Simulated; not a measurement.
# Ta3Ru: other elements on the same sites, part 2 of 2

What happens to the structure of Ta3Ru under Ta → W; Ru → Hf? Each swap replaces an element on all its sites; cell and atoms are relaxed again.

DFT PBEsol, scalar-relativistic, plane waves, PAW.

## (7) The relaxation (HfTa3)

input.yaml reads:

```yaml
crystal:
  lattice:
    - [0.0, 3.2938520454, 3.2938520454]
    - [3.2938520454, 0.0, 3.2938520454]
    - [3.2938520454, 3.2938520454, 0.0]
  atoms:
    - { symbol: Ta, position: [0.25, 0.25, 0.25] }
    - { symbol: Ta, position: [0.75, 0.75, 0.75] }
    - { symbol: Ta, position: [0.5, 0.5, 0.5] }
    - { symbol: Hf, position: [0.0, 0.0, 0.0] }
basis:
  ecutwfc: 420
kpoints:
  mp_grid: { grid: [12, 12, 12] }
hamiltonian:
  xc: pbesol
scf:
  occupations: { method: gaussian, width: 0.1 }
output:
  forces: true
  stress: true
  eigenvalues: true
relax:
  adjacent_minimum: "off"
  f_tol: 0.01
  max_steps: 60
  cell: { stress_tol: 0.1 }
```

On the command line:

```bash
> dft run input.yaml --threads 1 --pin off --max-ram 2560MiB --backend cpu --events-out ev --progress --plain --runs-dir out
```

Standard output:

```text
Warning: RAYON_NUM_THREADS=1 ignored (pool sized by the plan → 1); use --threads N
Engine: dft, x86_64-unknown-linux-gnu
Pseudopotentials: kind: paw
Pseudopotential: Ta, paw, valence charge 13, recommended cutoff 420 eV (normal), Ta.paw
Pseudopotential: Hf, paw, valence charge 26, recommended cutoff 420 eV (normal), Hf.paw
Functional definition: PBEsol
  exchange = pbesol_x
  correlation = pbesol_c
Crystal: 4 atoms, lattice volume = 71.473 Å³
Basis set: ecut = 420 eV, 1411 PW (Γ), exchange–correlation on 64×64×64 points (8 copies of the dense FFT grid, shifted against one another)
Bands: 39, of which v1, the nominal top of the filled ones, is band 33 counted from 1 (32 counted from 0)
Symmetry: 48 space group operations
Space group: Fm-3m (ITA 225), of the structure as read, at distance tolerance 4.1e-5 Å
k-points: 72 of 1728
Non-local potential: Ta, projectors of the file, l = 0: 3, l = 1: 2, l = 2: 2, l = 3: 1
Non-local potential: Hf, projectors of the file, l = 0: 3, l = 1: 2, l = 2: 2, l = 3: 3
PAW form: soft (Blöchl's): semilocal exchange-correlation on the pseudo side does not see the compensation charge
PAW frozen core: Ta, regenerated for the run's functional, and the local potential with it (the file was generated under x = pbe(κ = 0.804, μ = 0.2195149727645171), c = pbe(β = 0.06672455060314922))
PAW frozen core: Hf, regenerated for the run's functional, and the local potential with it (the file was generated under x = pbe(κ = 0.804, μ = 0.2195149727645171), c = pbe(β = 0.06672455060314922))
PAW one-centre angular grid: Ta, 590 points (default); XC on 64 Gauss nodes
PAW one-centre angular grid: Hf, 590 points (default); XC on 64 Gauss nodes
Initial density: superposition of atomic densities (neutral atoms: chi_scale 0, normalization atom), corrected by the library's trained network
Initial wavefunctions: pseudopotential atomic-orbital guess
Functional: x = pbesol(κ = 0.804, μ = 0.12345679012345678), c = pbesol(β = 0.046)
SCF iter   1: F=—  HF=-45017.099801 eV  |F-HF|=—  |Δ(HF+E_count)|=         —  Δρ=3.32e-3  dr2=1.07e-2  ethr=1.77e-3  ⟨swp⟩=4.4  Hψ=10819  notcnv=0
preconditioner: auto → Kerker (q_TF=auto, 2.685 Å⁻¹)  [metal: Δε(μ)=0.009 eV  Ē_g=8.131 eV  σ=0.100 eV  W_gap=0.05  n_scr=14 (ndim 8)  ℏωp=25.2 eV  f_vac=0.000  D(μ)=6.71/eV (n_scr^D=64)]
SCF iter   2: F=—  HF=-45017.098923 eV  |F-HF|=—  |Δ(HF+E_count)|=   8.78e-4  Δρ=1.84e-3  dr2=2.92e-3  ethr=1.65e-5  ⟨swp⟩=1.0  Hψ=3384  notcnv=0
SCF iter   3: F=—  HF=-45017.098845 eV  |F-HF|=—  |Δ(HF+E_count)|=   7.83e-5  Δρ=2.96e-4  dr2=5.60e-5  ethr=4.50e-6  ⟨swp⟩=2.0  Hψ=3927  notcnv=0
SCF iter   4: F=—  HF=-45017.098796 eV  |F-HF|=—  |Δ(HF+E_count)|=   4.85e-5  Δρ=2.46e-4  dr2=2.34e-5  ethr=8.62e-8  ⟨swp⟩=2.8  Hψ=5030  notcnv=0
SCF iter   5: F=—  HF=-45017.098793 eV  |F-HF|=—  |Δ(HF+E_count)|=   2.64e-6  Δρ=7.03e-5  dr2=2.44e-6  ethr=3.60e-8  ⟨swp⟩=2.0  Hψ=3236  notcnv=0
SCF iter   6: F=—  HF=-45017.098793 eV  |F-HF|=—  |Δ(HF+E_count)|=   5.88e-7  Δρ=1.10e-5  dr2=4.38e-8  ethr=1.54e-10  ⟨swp⟩=6.2  Hψ=12618  notcnv=0
SCF iter   7: F=-45017.098793 eV  HF=-45017.098793 eV  |F-HF|=2.38e-9  |Δ(HF+E_count)|=   3.91e-8  Δρ=2.58e-6  dr2=3.92e-9  ethr=6.73e-11  ⟨swp⟩=4.1  Hψ=8493  notcnv=0
SCF 1 converged in 7 iterations: F = -45017.098793 eV  dr2 = 3.92e-9
relax step   1: F+E_penalty+E_count = -45017.09879283 eV  Δ(F+E_penalty+E_count) = +0.000e0 eV  max|allowed force component| = 1.272e-17 eV/Å  Δτ_max = 0.0000 Å  P = +5.498 GPa  Ω = 71.473 Å³  (7 SCF iters, dr2 threshold 1.00e-7 eV, accepted)
Crystal: 4 atoms, lattice volume = 80.652 Å³
Basis set: ecut = 420 eV, 1591 PW (Γ), exchange–correlation on 64×64×64 points (8 copies of the dense FFT grid, shifted against one another)
Initial density: handed on by an earlier stage of this run
Initial wavefunctions: those handed on with the density
iter 1 solved again at ethr=3.71e-5 eV; its pass at ethr=3.10e-3 eV (dr2=2.41e-2 eV) is discarded
SCF iter   1: F=—  HF=-45016.814046 eV  |F-HF|=—  |Δ(HF+E_count)|=         —  Δρ=4.30e-3  dr2=2.41e-2  ethr=3.71e-5  ⟨swp⟩=1.4  Hψ=16990  notcnv=0
preconditioner: auto → Kerker (q_TF=auto, 2.632 Å⁻¹)  [metal: Δε(μ)=0.015 eV  Ē_g=7.886 eV  σ=0.100 eV  W_gap=0.08  n_scr=26 (ndim 8)  ℏωp=23.8 eV  f_vac=0.000  D(μ)=7.03/eV (n_scr^D=64)]
SCF iter   2: F=—  HF=-45016.813341 eV  |F-HF|=—  |Δ(HF+E_count)|=   7.06e-4  Δρ=2.42e-3  dr2=8.05e-3  ethr=3.71e-5  ⟨swp⟩=1.1  Hψ=2816  notcnv=0
SCF iter   3: F=—  HF=-45016.812824 eV  |F-HF|=—  |Δ(HF+E_count)|=   5.17e-4  Δρ=4.72e-4  dr2=1.16e-4  ethr=1.24e-5  ⟨swp⟩=2.0  Hψ=4738  notcnv=0
SCF iter   4: F=—  HF=-45016.812498 eV  |F-HF|=—  |Δ(HF+E_count)|=   3.26e-4  Δρ=3.05e-4  dr2=7.28e-5  ethr=1.79e-7  ⟨swp⟩=3.0  Hψ=5782  notcnv=0
SCF iter   5: F=—  HF=-45016.812484 eV  |F-HF|=—  |Δ(HF+E_count)|=   1.38e-5  Δρ=4.91e-5  dr2=1.59e-6  ethr=1.12e-7  ⟨swp⟩=2.0  Hψ=4936  notcnv=0
SCF iter   6: F=—  HF=-45016.812483 eV  |F-HF|=—  |Δ(HF+E_count)|=   1.31e-6  Δρ=2.07e-5  dr2=1.92e-7  ethr=6.15e-10  ⟨swp⟩=8.2  Hψ=15130  notcnv=0
SCF iter   7: F=-45016.812482 eV  HF=-45016.812482 eV  |F-HF|=7.15e-9  |Δ(HF+E_count)|=   2.49e-7  Δρ=3.15e-6  dr2=5.98e-9  ethr=2.95e-10  ⟨swp⟩=4.9  Hψ=9869  notcnv=0
SCF 2 converged in 7 iterations: F = -45016.812482 eV  dr2 = 5.98e-9
relax step   2: F+E_penalty+E_count = -45016.81248245 eV  Δ(F+E_penalty+E_count) = +2.863e-1 eV  max|allowed force component| = 1.044e-17 eV/Å  Δτ_max = 0.0000 Å  P = -13.572 GPa  Ω = 80.652 Å³  energy of the carried Pulay correction = -3.002e-3 eV  (7 SCF iters, dr2 threshold 4.00e-7 eV, rejected (line search))
Crystal: 4 atoms, lattice volume = 73.897 Å³
Basis set: ecut = 420 eV, 1459 PW (Γ), exchange–correlation on 64×64×64 points (8 copies of the dense FFT grid, shifted against one another)
iter 1 solved again at ethr=1.57e-5 eV; its pass at ethr=3.10e-3 eV (dr2=1.02e-2 eV) is discarded
SCF iter   1: F=—  HF=-45017.133763 eV  |F-HF|=—  |Δ(HF+E_count)|=         —  Δρ=3.03e-3  dr2=9.92e-3  ethr=1.57e-5  ⟨swp⟩=2.2  Hψ=15515  notcnv=0
preconditioner: auto → Kerker (q_TF=auto, 2.671 Å⁻¹)  [metal: Δε(μ)=0.012 eV  Ē_g=8.016 eV  σ=0.100 eV  W_gap=0.07  n_scr=26 (ndim 8)  ℏωp=24.8 eV  f_vac=0.000  D(μ)=7.19/eV (n_scr^D=88)]
SCF iter   2: F=—  HF=-45017.133636 eV  |F-HF|=—  |Δ(HF+E_count)|=   1.26e-4  Δρ=1.71e-3  dr2=3.47e-3  ethr=1.53e-5  ⟨swp⟩=1.0  Hψ=2809  notcnv=0
SCF iter   3: F=—  HF=-45017.133465 eV  |F-HF|=—  |Δ(HF+E_count)|=   1.71e-4  Δρ=3.38e-4  dr2=4.80e-5  ethr=5.34e-6  ⟨swp⟩=2.0  Hψ=4000  notcnv=0
SCF iter   4: F=—  HF=-45017.133312 eV  |F-HF|=—  |Δ(HF+E_count)|=   1.53e-4  Δρ=2.10e-4  dr2=3.08e-5  ethr=7.38e-8  ⟨swp⟩=3.0  Hψ=5358  notcnv=0
SCF iter   5: F=—  HF=-45017.133308 eV  |F-HF|=—  |Δ(HF+E_count)|=   4.17e-6  Δρ=3.81e-5  dr2=8.49e-7  ethr=4.73e-8  ⟨swp⟩=2.0  Hψ=4937  notcnv=0
SCF iter   6: F=—  HF=-45017.133305 eV  |F-HF|=—  |Δ(HF+E_count)|=   3.46e-6  Δρ=1.40e-5  dr2=8.85e-8  ethr=1.31e-9  ⟨swp⟩=2.0  Hψ=4914  notcnv=0
SCF iter   7: F=—  HF=-45017.133305 eV  |F-HF|=—  |Δ(HF+E_count)|=   2.96e-8  Δρ=2.28e-6  dr2=2.84e-9  ethr=1.36e-10  ⟨swp⟩=2.0  Hψ=4435  notcnv=0
SCF iter   8: F=—  HF=-45017.133305 eV  |F-HF|=—  |Δ(HF+E_count)|=  4.07e-10  Δρ=4.70e-7  dr2=1.18e-10  ethr=1.00e-12  ⟨swp⟩=3.4  Hψ=12930  notcnv=0
SCF iter   9: F=-45017.133305 eV  HF=-45017.133305 eV  |F-HF|=7.28e-12  |Δ(HF+E_count)|=  1.38e-10  Δρ=6.16e-8  dr2=2.46e-12  ethr=1.00e-12  ⟨swp⟩=4.7  Hψ=9698  notcnv=0
SCF 3 converged in 9 iterations: F = -45017.133305 eV  dr2 = 2.46e-12
relax step   3: F+E_penalty+E_count = -45017.13330468 eV  Δ(F+E_penalty+E_count) = -3.451e-2 eV  max|allowed force component| = 1.561e-17 eV/Å  Δτ_max = 0.0000 Å  P = -0.661 GPa  Ω = 73.897 Å³  energy of the carried Pulay correction = -8.296e-4 eV  (9 SCF iters, accepted)
Crystal: 4 atoms, lattice volume = 73.624 Å³
iter 1 solved again at ethr=3.05e-8 eV; its pass at ethr=3.10e-3 eV (dr2=1.99e-5 eV) is discarded
SCF iter   1: F=—  HF=-45017.133977 eV  |F-HF|=—  |Δ(HF+E_count)|=         —  Δρ=1.37e-4  dr2=1.97e-5  ethr=3.05e-8  ⟨swp⟩=3.0  Hψ=13994  notcnv=0
preconditioner: auto → Kerker (q_TF=auto, 2.672 Å⁻¹)  [metal: Δε(μ)=0.008 eV  Ē_g=8.028 eV  σ=0.100 eV  W_gap=0.04  n_scr=26 (ndim 8)  ℏωp=24.9 eV  f_vac=0.000  D(μ)=7.08/eV (n_scr^D=88)]
SCF iter   2: F=—  HF=-45017.133976 eV  |F-HF|=—  |Δ(HF+E_count)|=   5.96e-7  Δρ=7.69e-5  dr2=7.09e-6  ethr=3.03e-8  ⟨swp⟩=1.9  Hψ=2897  notcnv=0
SCF iter   3: F=—  HF=-45017.133976 eV  |F-HF|=—  |Δ(HF+E_count)|=   1.43e-7  Δρ=2.27e-5  dr2=2.02e-7  ethr=1.09e-8  ⟨swp⟩=2.0  Hψ=3999  notcnv=0
iter 4 did not close the SCF: its close was put off for the readings that it lacked (scf_convergence_deferred on its scf_iter line)
SCF iter   4: F=-45017.133975 eV  HF=-45017.133976 eV  |F-HF|=5.25e-8  |Δ(HF+E_count)|=   8.06e-7  Δρ=1.00e-5  dr2=6.61e-8  ethr=3.10e-10  ⟨swp⟩=2.2  Hψ=4950  notcnv=0
iter 5 did not close the SCF: its close was put off for the readings that it lacked (scf_convergence_deferred on its scf_iter line)
SCF iter   5: F=-45017.133975 eV  HF=-45017.133975 eV  |F-HF|=5.32e-8  |Δ(HF+E_count)|=   3.44e-9  Δρ=2.41e-6  dr2=3.11e-9  ethr=1.02e-10  ⟨swp⟩=2.0  Hψ=4935  notcnv=0
SCF iter   6: F=-45017.133975 eV  HF=-45017.133975 eV  |F-HF|=3.94e-9  |Δ(HF+E_count)|=   1.79e-8  Δρ=5.30e-7  dr2=1.65e-10  ethr=4.79e-12  ⟨swp⟩=2.0  Hψ=8796  notcnv=0
SCF 4 converged in 6 iterations: F = -45017.133975 eV  dr2 = 1.65e-10
relax step   4: F+E_penalty+E_count = -45017.13397548 eV  Δ(F+E_penalty+E_count) = -6.708e-4 eV  max|allowed force component| = 1.395e-17 eV/Å  Δτ_max = 0.0000 Å  P = -0.014 GPa  Ω = 73.624 Å³  energy of the carried Pulay correction = -7.373e-4 eV  (6 SCF iters, dr2 threshold 4.00e-7 eV, accepted)
Initial wavefunctions: pseudopotential atomic-orbital guess (no wavefunctions were taken with the density)
iter 1 solved again at ethr=6.84e-9 eV; its pass at ethr=3.10e-3 eV (dr2=4.45e-6 eV) is discarded
SCF iter   1: F=—  HF=-45017.134768 eV  |F-HF|=—  |Δ(HF+E_count)|=         —  Δρ=3.01e-4  dr2=1.57e-6  ethr=6.84e-9  ⟨swp⟩=3.5  Hψ=18916  notcnv=0
preconditioner: auto → Kerker (q_TF=auto, 2.672 Å⁻¹)  [metal: Δε(μ)=0.008 eV  Ē_g=8.029 eV  σ=0.100 eV  W_gap=0.05  n_scr=26 (ndim 8)  ℏωp=24.9 eV  f_vac=0.000  D(μ)=7.08/eV (n_scr^D=88)]
SCF iter   2: F=—  HF=-45017.134776 eV  |F-HF|=—  |Δ(HF+E_count)|=   7.39e-6  Δρ=1.53e-4  dr2=4.79e-7  ethr=2.41e-9  ⟨swp⟩=2.0  Hψ=4248  notcnv=0
SCF iter   3: F=—  HF=-45017.134778 eV  |F-HF|=—  |Δ(HF+E_count)|=   1.99e-6  Δρ=5.44e-5  dr2=5.41e-8  ethr=7.36e-10  ⟨swp⟩=2.1  Hψ=3636  notcnv=0
SCF iter   4: F=—  HF=-45017.134778 eV  |F-HF|=—  |Δ(HF+E_count)|=   2.71e-7  Δρ=1.17e-6  dr2=5.06e-10  ethr=8.33e-11  ⟨swp⟩=2.7  Hψ=4754  notcnv=0
iter 5 did not close the SCF: its close was put off for the readings that it lacked (scf_convergence_deferred on its scf_iter line)
SCF iter   5: F=-45017.134778 eV  HF=-45017.134778 eV  |F-HF|=2.91e-11  |Δ(HF+E_count)|=  2.26e-10  Δρ=2.81e-7  dr2=4.32e-11  ethr=1.00e-12  ⟨swp⟩=2.0  Hψ=4589  notcnv=0
SCF iter   6: F=-45017.134778 eV  HF=-45017.134778 eV  |F-HF|=1.46e-11  |Δ(HF+E_count)|=  2.18e-11  Δρ=5.35e-8  dr2=1.45e-12  ethr=1.00e-12  ⟨swp⟩=3.1  Hψ=9041  notcnv=0
SCF 5 converged in 6 iterations: F = -45017.134778 eV  dr2 = 1.45e-12
relax step   5: F+E_penalty+E_count = -45017.13477780 eV  Δ(F+E_penalty+E_count) = -8.023e-4 eV  max|allowed force component| = 7.228e-18 eV/Å  Δτ_max = 0.0000 Å  P = -0.006 GPa  Ω = 73.624 Å³  stress off target by 5.55e-3 GPa  SCF on the basis re-selected at this cell (its energy is not comparable with the rows above)  (6 SCF iters)
basis re-selected at this cell: Δ(F+E_penalty+E_count) = -8.023e-4 eV, ΔP = +0.009 GPa vs the last step (what re-selecting the basis moved, of the pressure what is left beyond the Pulay correction that the steps carried, after the strain that the cell walked since its last selection, with what the two solves' SCF thresholds leave and, on support functions, any second-order correction that the steps lacked; it is no measure of the basis error at this ecutwfc). This SCF's stress stands 5.55e-3 GPa from its target on what of the cell is left free (relax.cell.stress_tol is 1.00e-1 GPa) and its largest allowed force component is 7.23e-18 eV/Å (relax.f_tol is 1.00e-2 eV/Å): within both
SCF converged after 6 iterations
Free energy (F): -45017.134778 eV
Harris-Foulkes:  -45017.134778 eV  (|F-HF|=1.46e-11)
Internal energy: -45017.099377 eV  (E = F + TS)
E sigma→0 (E₀):  -45017.117078 eV
Entropy (-TS):   -0.035400 eV (-8.850 meV/atom)
Fermi energy:    19.508443 eV
--- Per-component energies (eV) ---
  E_band       = -228.161313
  E_kinetic    = 1527.663237
  E_local      = -7157.638151  (includes V_loc(G=0)·N_el)
  E_nonlocal   = -1185.134374
  E_hartree    = 3197.697327
  E_xc         = -950.077301
  E_vxc        = -879.259166  (∫ρ·V_xc dr)
  E_paw        = -31626.166878  (= ΣΔE_a)
  E_vpaw       = 1070.811955  (= ΣTr[D̂ρ^β])
  E_aug_tail   = 0.000405  (compensation charges beyond the density's cutoff)
  E_ewald      = -8825.335674
  E_core_change = 1.892031  (= ΣΔE_core)
  E_smearing   = -0.035400  (= −TS)
  E_closure    = 0.000000  (closes the sum)
  Σ components = -45017.134778   (vs F -45017.134778, Δ=0.00e0)
--- Forces (eV/Å), atoms counted from 1 ---
  atom   1  Ta    -0.00000000    -0.00000000    -0.00000000
  atom   2  Ta    -0.00000000     0.00000000     0.00000000
  atom   3  Ta     0.00000000    -0.00000000    -0.00000000
  atom   4  Hf    -0.00000000    -0.00000000     0.00000000
  max |Σ_I F_I| component: 1.85e-17 eV/Å
--- Stress (GPa, compression-positive) ---
       -0.005554      -0.000000       0.000000
       -0.000000      -0.005554      -0.000000
        0.000000      -0.000000      -0.005554
  P = ⅓ Tr σ = -0.0056 GPa (-0.056 kbar)
--- Band table (eV; the first three rows and the last of 72) ---
  k-point 0: bands = ["-47.5624", "-47.5161", "-47.3624", "-41.3296", "-14.2534", "-14.2534", "-14.2534", "-14.1721", "-14.1721", "-14.1721", "-13.7190", "-13.7190", "-13.7190", "-10.0774", "-10.0774", "-10.0774", "8.6730", "8.6856", "8.6856", "8.6856", "8.6866", "8.6866", "8.6866", "11.7372", "15.8590", "15.8590", "18.3647", "18.3647", "18.3647", "18.4858", "18.4858", "18.4858", "20.4573", "20.4573", "20.4573", "23.5594", "23.5594", "24.3704", "24.3704"]
  k-point 1: bands = ["-47.5610", "-47.5165", "-47.3635", "-41.3297", "-14.2746", "-14.2651", "-14.2651", "-14.1637", "-14.1637", "-14.1470", "-13.7223", "-13.7159", "-13.7159", "-10.0790", "-10.0768", "-10.0768", "8.6730", "8.6852", "8.6855", "8.6855", "8.6863", "8.6863", "8.6866", "11.8531", "15.9352", "15.9352", "17.9994", "18.2634", "18.2634", "18.5746", "18.5903", "18.5903", "20.3974", "20.3974", "20.5843", "23.5002", "23.5002", "24.3473", "24.3473"]
  k-point 2: bands = ["-47.5569", "-47.5175", "-47.3665", "-41.3300", "-14.3081", "-14.2894", "-14.2894", "-14.1484", "-14.1484", "-14.1000", "-13.7347", "-13.7076", "-13.7076", "-10.0826", "-10.0751", "-10.0751", "8.6732", "8.6842", "8.6849", "8.6849", "8.6856", "8.6856", "8.6867", "12.1906", "16.1583", "16.1583", "17.5457", "18.1610", "18.1610", "18.3043", "18.6973", "18.6973", "20.2100", "20.2100", "20.9662", "23.3791", "23.3791", "23.7167", "24.2752"]
  k-point 71: bands = ["-47.5267", "-47.5267", "-47.3873", "-41.3313", "-14.4753", "-14.3241", "-14.3241", "-14.2391", "-13.9837", "-13.9829", "-13.7305", "-13.7305", "-13.6538", "-10.0798", "-10.0798", "-10.0516", "8.6748", "8.6805", "8.6805", "8.6815", "8.6838", "8.6838", "8.6844", "15.7028", "15.7240", "15.7240", "15.8891", "18.9026", "18.9505", "18.9505", "19.1367", "19.1367", "19.1523", "19.3129", "19.3440", "22.2873", "22.4114", "22.4114", "22.4789"]
--- Relaxed structure (4 steps of the walk, 3 accepted, 1 SCFs on fresh bases) ---
  F+E_penalty+E_count = -45017.13477780 eV   max|allowed force component| = 7.228e-18 eV/Å   (the final SCF, on the basis selected at the relaxed cell)
  cell:  # Å, volume = 73.6235 Å³
    - [-1.2101508494894347e-34, 3.326561610781297, 3.326561610781297]
    - [3.326561610781297, 6.369214208792699e-36, 3.326561610781297]
    - [3.326561610781297, 3.326561610781297, -7.643058049343386e-35]
  atoms:
    - { symbol: Ta, position: [0.25, 0.25, 0.25] }
    - { symbol: Ta, position: [0.7499999999999999, 0.7499999999999999, 0.7499999999999999] }
    - { symbol: Ta, position: [0.5, 0.5, 0.5] }
    - { symbol: Hf, position: [-6.90018342046959e-36, 6.86806464582039e-36, 7.140479438215448e-36] }
```

Wall time 72 s (1 thread of Intel Xeon at 2.70GHz, shared host); peak memory 0.5 GiB.

The steps of the relaxation:

| step | energy from step 1 (eV/cell) | largest force component (eV/Å) | pressure (GPa) | volume (Å³) |
| --- | --- | --- | --- | --- |
| 1 | 0.0000 | 0.0000 | 5.50 | 71.47 |
| 2 | 0.2863 | 0.0000 | -13.57 | 80.65 |
| 3 | -0.0345 | 0.0000 | -0.66 | 73.90 |
| 4 | -0.0352 | 0.0000 | -0.01 | 73.62 |
| 5 | -0.0360 | 0.0000 | -0.01 | 73.62 |

Step 1 is the start. Step 5 repeats the geometry before it on a plane-wave basis chosen anew for that cell, so its energy need not be comparable with the rows above. Step 2 was tried and not accepted.

Lengths and angles in the start's conventional setting:

|  | before | after | change |
| --- | --- | --- | --- |
| a (Å) | 6.588 | 6.653 | +1.0 % |
| b (Å) | 6.588 | 6.653 | +1.0 % |
| c (Å) | 6.588 | 6.653 | +1.0 % |
| volume (Å³/atom) | 17.87 | 18.41 | +3.0 % |
| shortest distance (Å) | 2.853 | 2.881 | +1.0 % |
| space group (0.01 Å) | Fm-3m | Fm-3m | same |

The run keeps the 48 symmetry operations of the start, so it could not have lowered the symmetry.

## (8) Side by side

Lengths are those of the vectors of the cell that was run:

```
   swap  formula  volume (Å³/atom)  a (Å)  b (Å)  c (Å)  gap (eV)  space group  ΔH_f (eV/atom)
   none    Ta3Ru             16.32  4.520  4.520  4.520     metal  Fm-3m (225)          -0.217
 Ta → V     V3Ru             12.89  4.178  4.178  4.178     metal  Fm-3m (225)          -0.283
Ru → Si    Ta3Si             16.35  4.522  4.522  4.522     metal  Fm-3m (225)          -0.047
 Ta → W     RuW3             15.20  4.414  4.414  4.414     metal  Fm-3m (225)           0.204
Ru → Hf    HfTa3             18.41  4.704  4.704  4.704     metal  Fm-3m (225)           0.101
```

Lengths are those of the computed cell. ΔH_f is taken against the elements in their standard states, computed with the same functional; temperature and zero-point motion are left out. Rows of earlier swaps come from the sessions before.

## (9) Summary of results

What follows sums up all 2 parts.

```
       quantity                                                value
  Ta → W (RuW3)  15.20 Å³/atom, gap none (metal), ΔH_f +0.20 eV/atom
Ru → Hf (HfTa3)  18.41 Å³/atom, gap none (metal), ΔH_f +0.10 eV/atom
```

**Reading.** Per atom and against the relaxed parent, HfTa3 is the largest of the new crystals (+12.7 %) and V3Ru the smallest (-21.0 %). All of them are metals at this level. V3Ru has the lowest formation energy in this structure (-0.28 eV/atom). RuW3 and HfTa3 lie above the elements, so they would not form from them in this structure. A negative value alone does not show stability: other structures and competing compounds were not computed. Spin-orbit coupling is left out for Hf, Ta, W.

No run allows spin polarisation, though the cell holds V.
